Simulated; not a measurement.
# C₂H₁₀GaNO: a spread of methods and bases, part 2 of 2

Gaussian basis; the settings change from run to run. The steps go on from the part before.

### 7 wB97X-V/x2c-TZVPPall

Contents of in.yaml:

```yaml
crystal:
  periodic: [false, false, false]
  atoms:
    - {symbol: C, position_ang: [-1.953399, 0.598088, -0.022520]}
    - {symbol: Ga, position_ang: [0.008651, 0.387475, 0.094117]}
    - {symbol: C, position_ang: [1.006843, -0.160479, 1.717851]}
    - {symbol: N, position_ang: [0.360316, -1.214965, -1.309508]}
    - {symbol: O, position_ang: [0.928228, 1.497803, -1.062224]}
    - {symbol: H, position_ang: [-2.288558, 1.435425, 0.594657]}
    - {symbol: H, position_ang: [-2.260827, 0.808925, -1.050116]}
    - {symbol: H, position_ang: [-2.484711, -0.293415, 0.322221]}
    - {symbol: H, position_ang: [2.052392, -0.387148, 1.491393]}
    - {symbol: H, position_ang: [0.999940, 0.636936, 2.465739]}
    - {symbol: H, position_ang: [0.561321, -1.043126, 2.184958]}
    - {symbol: H, position_ang: [0.955876, -1.968020, -0.987687]}
    - {symbol: H, position_ang: [0.867234, -0.662100, -1.996936]}
    - {symbol: H, position_ang: [-0.463961, -1.612226, -1.743586]}
    - {symbol: H, position_ang: [1.688955, 1.926026, -0.669159]}
basis:
  gaussian: {orbitals: x2c-TZVPPall}
hamiltonian: {xc: {name: wB97X-V}}
```

The run is started by

```sh
$ dft run in.yaml --threads 4 --pin off --events-out ev --progress --plain --max-ram 11315MiB
```

Output, cut to the lines that bear on the results:

```text
Functional definition: wB97X-V
  name "wB97X-V"
  cite "Mardirossian & Head-Gordon, Phys. Chem. Chem. Phys. 16, 9904 (2014) doi:10.1039/C3CP54374A"
  cite "Becke, J. Chem. Phys. 107, 8554 (1997) doi:10.1063/1.475007"
  cite "Vydrov & Van Voorhis, J. Chem. Phys. 133, 244103 (2010) doi:10.1063/1.3521275"
[...]
      + integral(e_c_pw_opposite_spin*poly(b97_u_opposite, cos0, cos1)) + vv10(b, c)
1656 factors; their error is unknown
426 factors; integrals over basis functions are off by at most 7.7e-6 eV
[...]
mean field -58670.93006397 eV, -2156.1169112660 hartree, gradient 3.8e-5 eV, S^2 0.000000; 0 other end points of the search recorded, 0 dependent functions left out
reference -58670.93006164 eV, -2156.1169111807 hartree; 34, 34 occupied and 278, 278 virtual orbitals, 1656 factors
Total energy: -58670.93006164 eV, -2156.1169111807 hartree
Relativity: scalar
```

Wall time 11 s (4 threads of Intel Xeon Platinum 8259CL at 2.50GHz, shared host); peak memory 1 GiB.

### 8 LC-wPBE/def2-SVPD

Options: atoms shaken by 0.03 Å, high accuracy.

Contents of in.yaml:

```yaml
crystal:
  periodic: [false, false, false]
  atoms:
    - {symbol: C, position_ang: [-1.918323, 0.530591, -0.008107]}
    - {symbol: Ga, position_ang: [0.021508, 0.360843, 0.086563]}
    - {symbol: C, position_ang: [0.956240, -0.104232, 1.727222]}
    - {symbol: N, position_ang: [0.356484, -1.170748, -1.344357]}
    - {symbol: O, position_ang: [0.902705, 1.473701, -1.096662]}
    - {symbol: H, position_ang: [-2.296317, 1.445244, 0.618220]}
    - {symbol: H, position_ang: [-2.242090, 0.862110, -1.051065]}
    - {symbol: H, position_ang: [-2.464418, -0.328653, 0.404834]}
    - {symbol: H, position_ang: [2.019254, -0.320724, 1.486879]}
    - {symbol: H, position_ang: [0.993059, 0.627232, 2.414154]}
    - {symbol: H, position_ang: [0.526734, -1.039522, 2.227953]}
    - {symbol: H, position_ang: [1.004775, -1.906870, -0.988924]}
    - {symbol: H, position_ang: [0.834823, -0.660809, -1.999639]}
    - {symbol: H, position_ang: [-0.494634, -1.649036, -1.810896]}
    - {symbol: H, position_ang: [1.682864, 1.898167, -0.615327]}
basis:
  gaussian: {orbitals: def2-SVPD}
hamiltonian: {xc: {name: LC-wPBE}}
accuracy: high
output: {forces: true}
```

The command is unchanged.

Output, cut to the lines that bear on the results:

```text
Functional definition: LC-wPBE
  name "LC-wPBE"
  cite "Vydrov & Scuseria, J. Chem. Phys. 125, 234109 (2006) doi:10.1063/1.2409292"
  cite "Heyd & Scuseria, J. Chem. Phys. 120, 7274 (2004) doi:10.1063/1.1668634"
  cite "Ernzerhof & Perdew, J. Chem. Phys. 109, 3313 (1998) doi:10.1063/1.476928"
  cite "Perdew, Burke & Ernzerhof, Phys. Rev. Lett. 77, 3865 (1996) doi:10.1103/PhysRevLett.77.3865"
  parent pbe
[...]
4100 factors; integrals over basis functions are off by at most 4.5e-9 eV
1052 factors; integrals over basis functions are off by at most 2.2e-9 eV
[...]
mean field -58133.20902589 eV, -2136.3560275970 hartree, gradient 8.5e-8 eV, S^2 0.000000; 0 other end points of the search recorded, 0 dependent functions left out
[...]
reference -58133.20902589 eV, -2136.3560275970 hartree; 34, 34 occupied and 167, 167 virtual orbitals, 4100 factors
[...]
Atom 5 at    -2.296317     1.445244     0.618220 Å, force     0.810948    -1.519359    -0.789152 eV/Å
Atom 6 at    -2.242090     0.862110    -1.051065 Å, force     0.199937    -0.916760     1.023053 eV/Å
Atom 7 at    -2.464418    -0.328653     0.404834 Å, force    -0.134707    -0.073386    -0.408402 eV/Å
Atom 8 at     2.019254    -0.320724     1.486879 Å, force    -0.293287    -0.117550     0.095001 eV/Å
Atom 9 at     0.993059     0.627232     2.414154 Å, force    -0.117881     3.130585     2.869049 eV/Å
Atom 10 at     0.526734    -1.039522     2.227953 Å, force     0.488287     1.124229    -0.616779 eV/Å
Atom 11 at     1.004775    -1.906870    -0.988924 Å, force    -0.795792     0.632514    -0.426029 eV/Å
Atom 12 at     0.834823    -0.660809    -1.999639 Å, force     1.565694     1.888581    -2.365603 eV/Å
Atom 13 at    -0.494634    -1.649036    -1.810896 Å, force     1.937062     1.094926     1.133385 eV/Å
Atom 14 at     1.682864     1.898167    -0.615327 Å, force    -1.696302    -0.807632    -1.310779 eV/Å
Dipole moment:     0.223480    -0.818548    -0.193035 e Å
```

Wall time 16 s (4 threads of Intel Xeon Platinum 8259CL at 2.50GHz, shared host); peak memory 1.6 GiB.

Largest force 4.941 eV/Å, dipole 4.18 D.

### 9 HF/x2c-TZVPPall

Options: charge -1, multiplicity 2, atoms shaken by 0.08 Å, a point charge of 0.50 e beside it.

Contents of in.yaml:

```yaml
crystal:
  periodic: [false, false, false]
  atoms:
    - {symbol: C, position_ang: [-1.924952, 0.667383, 0.001887]}
    - {symbol: Ga, position_ang: [0.047730, 0.406878, 0.092914]}
    - {symbol: C, position_ang: [1.001285, -0.225523, 1.723706]}
    - {symbol: N, position_ang: [0.373748, -1.179684, -1.324960]}
    - {symbol: O, position_ang: [0.892329, 1.519654, -1.101813]}
    - {symbol: H, position_ang: [-2.270318, 1.479619, 0.556235]}
    - {symbol: H, position_ang: [-2.197664, 0.718962, -1.006014]}
    - {symbol: H, position_ang: [-2.699691, -0.308197, 0.362679]}
    - {symbol: H, position_ang: [2.191156, -0.438561, 1.513431]}
    - {symbol: H, position_ang: [0.964687, 0.602485, 2.560286]}
    - {symbol: H, position_ang: [0.521119, -1.011669, 2.260456]}
    - {symbol: H, position_ang: [0.973737, -2.032788, -0.822138]}
    - {symbol: H, position_ang: [0.869524, -0.620084, -1.908051]}
    - {symbol: H, position_ang: [-0.419533, -1.627441, -1.825852]}
    - {symbol: H, position_ang: [1.641569, 1.910032, -0.743461]}
basis:
  gaussian: {orbitals: x2c-TZVPPall, point_charges: [{charge: 0.50, position_ang: [6.266, 0.424, -0.337]}]}
total_charge: -1
magnetization: {spin_polarized: true, initial_magnetization: 1}
hamiltonian: {xc: {name: HF}}
```

The command is unchanged.

Output:

```text
Functional definition: HF
  name "HF"
  cite "Fock, Z. Phys. 61, 126 (1930) doi:10.1007/BF01340294"
  parent pbe
  exchange = exact_x
  correlation = 0
1903 factors; their error is unknown
mean field evaluation 1: about -58586.5821 eV, gradient 2.9e1 eV
mean field evaluation 2: about -58590.0167 eV, gradient 1.7e1 eV
mean field evaluation 4: about -58591.2530 eV, gradient 1.6e0 eV
mean field evaluation 8: about -58591.4239 eV, gradient 2.5e-1 eV
mean field evaluation 16: about -58592.2632 eV, gradient 3.7e-3 eV
mean field evaluation 32: about -58589.6076 eV, gradient 5.2e0 eV
mean field evaluation 64: about -58587.5129 eV, gradient 1.9e1 eV
mean field evaluation 96: about -58590.3536 eV, gradient 9.6e0 eV
mean field -58592.26323984 eV, -2153.2259588015 hartree, gradient 2.5e-5 eV, S^2 0.753548; 0 other end points of the search recorded, 0 dependent functions left out
reference -58592.26323984 eV, -2153.2259588015 hartree; 35, 34 occupied and 277, 278 virtual orbitals, 1903 factors
Total energy: -58592.26323984 eV, -2153.2259588015 hartree
Relativity: scalar
```

It took 26 s on 4 threads of Intel Xeon Platinum 8259CL at 2.50GHz, shared host; peak memory 1.4 GiB.

⟨S²⟩ 0.754.

### 10 B2GP-PLYP/ANO-RCC-VTZP

This run has unrestricted orbitals.

Contents of in.yaml:

```yaml
crystal:
  periodic: [false, false, false]
  atoms:
    - {symbol: C, position_ang: [-1.953399, 0.598088, -0.022520]}
    - {symbol: Ga, position_ang: [0.008651, 0.387475, 0.094117]}
    - {symbol: C, position_ang: [1.006843, -0.160479, 1.717851]}
    - {symbol: N, position_ang: [0.360316, -1.214965, -1.309508]}
    - {symbol: O, position_ang: [0.928228, 1.497803, -1.062224]}
    - {symbol: H, position_ang: [-2.288558, 1.435425, 0.594657]}
    - {symbol: H, position_ang: [-2.260827, 0.808925, -1.050116]}
    - {symbol: H, position_ang: [-2.484711, -0.293415, 0.322221]}
    - {symbol: H, position_ang: [2.052392, -0.387148, 1.491393]}
    - {symbol: H, position_ang: [0.999940, 0.636936, 2.465739]}
    - {symbol: H, position_ang: [0.561321, -1.043126, 2.184958]}
    - {symbol: H, position_ang: [0.955876, -1.968020, -0.987687]}
    - {symbol: H, position_ang: [0.867234, -0.662100, -1.996936]}
    - {symbol: H, position_ang: [-0.463961, -1.612226, -1.743586]}
    - {symbol: H, position_ang: [1.688955, 1.926026, -0.669159]}
basis:
  gaussian: {orbitals: ANO-RCC-VTZP}
magnetization: {spin_polarized: true, initial_magnetization: 0}
hamiltonian: {xc: {name: B2GP-PLYP}}
output: {forces: true}
```

Launched as before.

Output, cut to the lines that bear on the results:

```text
Functional definition: B2GP-PLYP
  name "B2GP-PLYP"
  cite "Karton, Tarnopolsky, Lamère, Schatz & Martin, J. Phys. Chem. A 112, 12868 (2008) doi:10.1021/jp801805p"
  cite "Becke, Phys. Rev. A 38, 3098 (1988) doi:10.1103/PhysRevA.38.3098"
  cite "Lee, Yang & Parr, Phys. Rev. B 37, 785 (1988) doi:10.1103/PhysRevB.37.785"
[...]
1762 factors; integrals over basis functions are off by at most 1.2e-3 eV
[...]
mean field -58645.33918232 eV, -2155.1764637115 hartree, gradient 1.0e-6 eV, S^2 0.000000; 0 other end points of the search recorded, 0 dependent functions left out
13 core orbitals not correlated: weight in the atoms' cores, before any rotation towards them, 1.000 or more for the frozen orbitals, at most 0.000 for the correlated occupied ones
reference -58645.33935606 eV, -2155.1764700965 hartree; 21, 21 occupied and 269, 269 virtual orbitals, 1762 factors
[...]
Atom 5 at    -2.288558     1.435425     0.594657 Å, force     0.060537    -0.117485    -0.086962 eV/Å
Atom 6 at    -2.260827     0.808925    -1.050116 Å, force     0.049880    -0.034123     0.143584 eV/Å
Atom 7 at    -2.484711    -0.293415     0.322221 Å, force     0.092883     0.117911    -0.049669 eV/Å
Atom 8 at     2.052392    -0.387148     1.491393 Å, force    -0.151224     0.032984     0.021849 eV/Å
Atom 9 at     0.999940     0.636936     2.465739 Å, force    -0.005557    -0.105009    -0.116906 eV/Å
Atom 10 at     0.561321    -1.043126     2.184958 Å, force     0.055370     0.123564    -0.078745 eV/Å
Atom 11 at     0.955876    -1.968020    -0.987687 Å, force    -0.075299     0.083561    -0.068419 eV/Å
Atom 12 at     0.867234    -0.662100    -1.996936 Å, force    -0.071552    -0.121580     0.068734 eV/Å
Atom 13 at    -0.463961    -1.612226    -1.743586 Å, force     0.125463     0.033092     0.041902 eV/Å
Atom 14 at     1.688955     1.926026    -0.669159 Å, force    -0.032038    -0.002828    -0.039315 eV/Å
Dipole moment:     0.154269    -0.783441    -0.203012 e Å
```

Run time: 84 s. Hardware: 4 threads of Intel Xeon Platinum 8259CL at 2.50GHz, shared host; peak memory 2 GiB.

Largest force 0.172 eV/Å, dipole 3.96 D, ⟨S²⟩ 0.000.

### 11 The runs in one table

| level | charge | multiplicity | geometry | functions | energy (eV) | time |
| --- | --- | --- | --- | --- | --- | --- |
| SVWN5/cc-pVDZ | 0 | 1 | relaxed | 133 | -58022.367 | 0.85 s |
| B97M-V/aug-pcseg-2 | -1 | 2 | relaxed | 473 | -58146.476 | 5.3 min |
| SVWN5/cc-pVTZ | 0 | 1 | relaxed, point charge | 303 | -58026.901 | 28 s |
| wB97/x2c-TZVPPall | 0 | 1 | relaxed | 312 | -58681.324 | 11 s |
| B3LYP5/aug-cc-pVDZ | 0 | 1 | relaxed | 218 | -58148.509 | 7 s |
| wB97X-V/x2c-TZVPPall | 0 | 1 | relaxed | 312 | -58670.930 | 11 s |
| LC-wPBE/def2-SVPD | 0 | 1 | shaken | 201 | -58133.209 | 16 s |
| HF/x2c-TZVPPall | -1 | 2 | shaken, point charge | 312 | -58592.263 | 26 s |
| B2GP-PLYP/ANO-RCC-VTZP | 0 | 1 | relaxed | 303 | -58660.302 | 84 s |

### 12 What came out

The summary covers parts 1 to 2.

```
                                         quantity                        value
                                             runs                            9
                                         quickest        SVWN5/cc-pVDZ, 0.85 s
                                          slowest  B97M-V/aug-pcseg-2, 5.3 min
spread of total energies, same state and geometry                     659.0 eV
                  dipole, same state and geometry               3.95 to 3.96 D
```

Run time spans a factor of 371, from SVWN5/cc-pVDZ to B97M-V/aug-pcseg-2. The jobs differ in tasks and options as well as level. Total energies at one charge and spin differ by 659 eV between levels, so only differences within one level mean anything. Some of these runs are scalar-relativistic and others not, which shifts the totals of all-electron atoms past neon by several eV an atom and more; core potentials, where a basis has them, take the core out of the total altogether. At the PBE0-D4/def2-TZVP geometry and in the same state, the sound runs without point charges leave forces up to 0.34 eV/Å (wB97/x2c-TZVPPall), against 4.9 eV/Å where the atoms were moved.
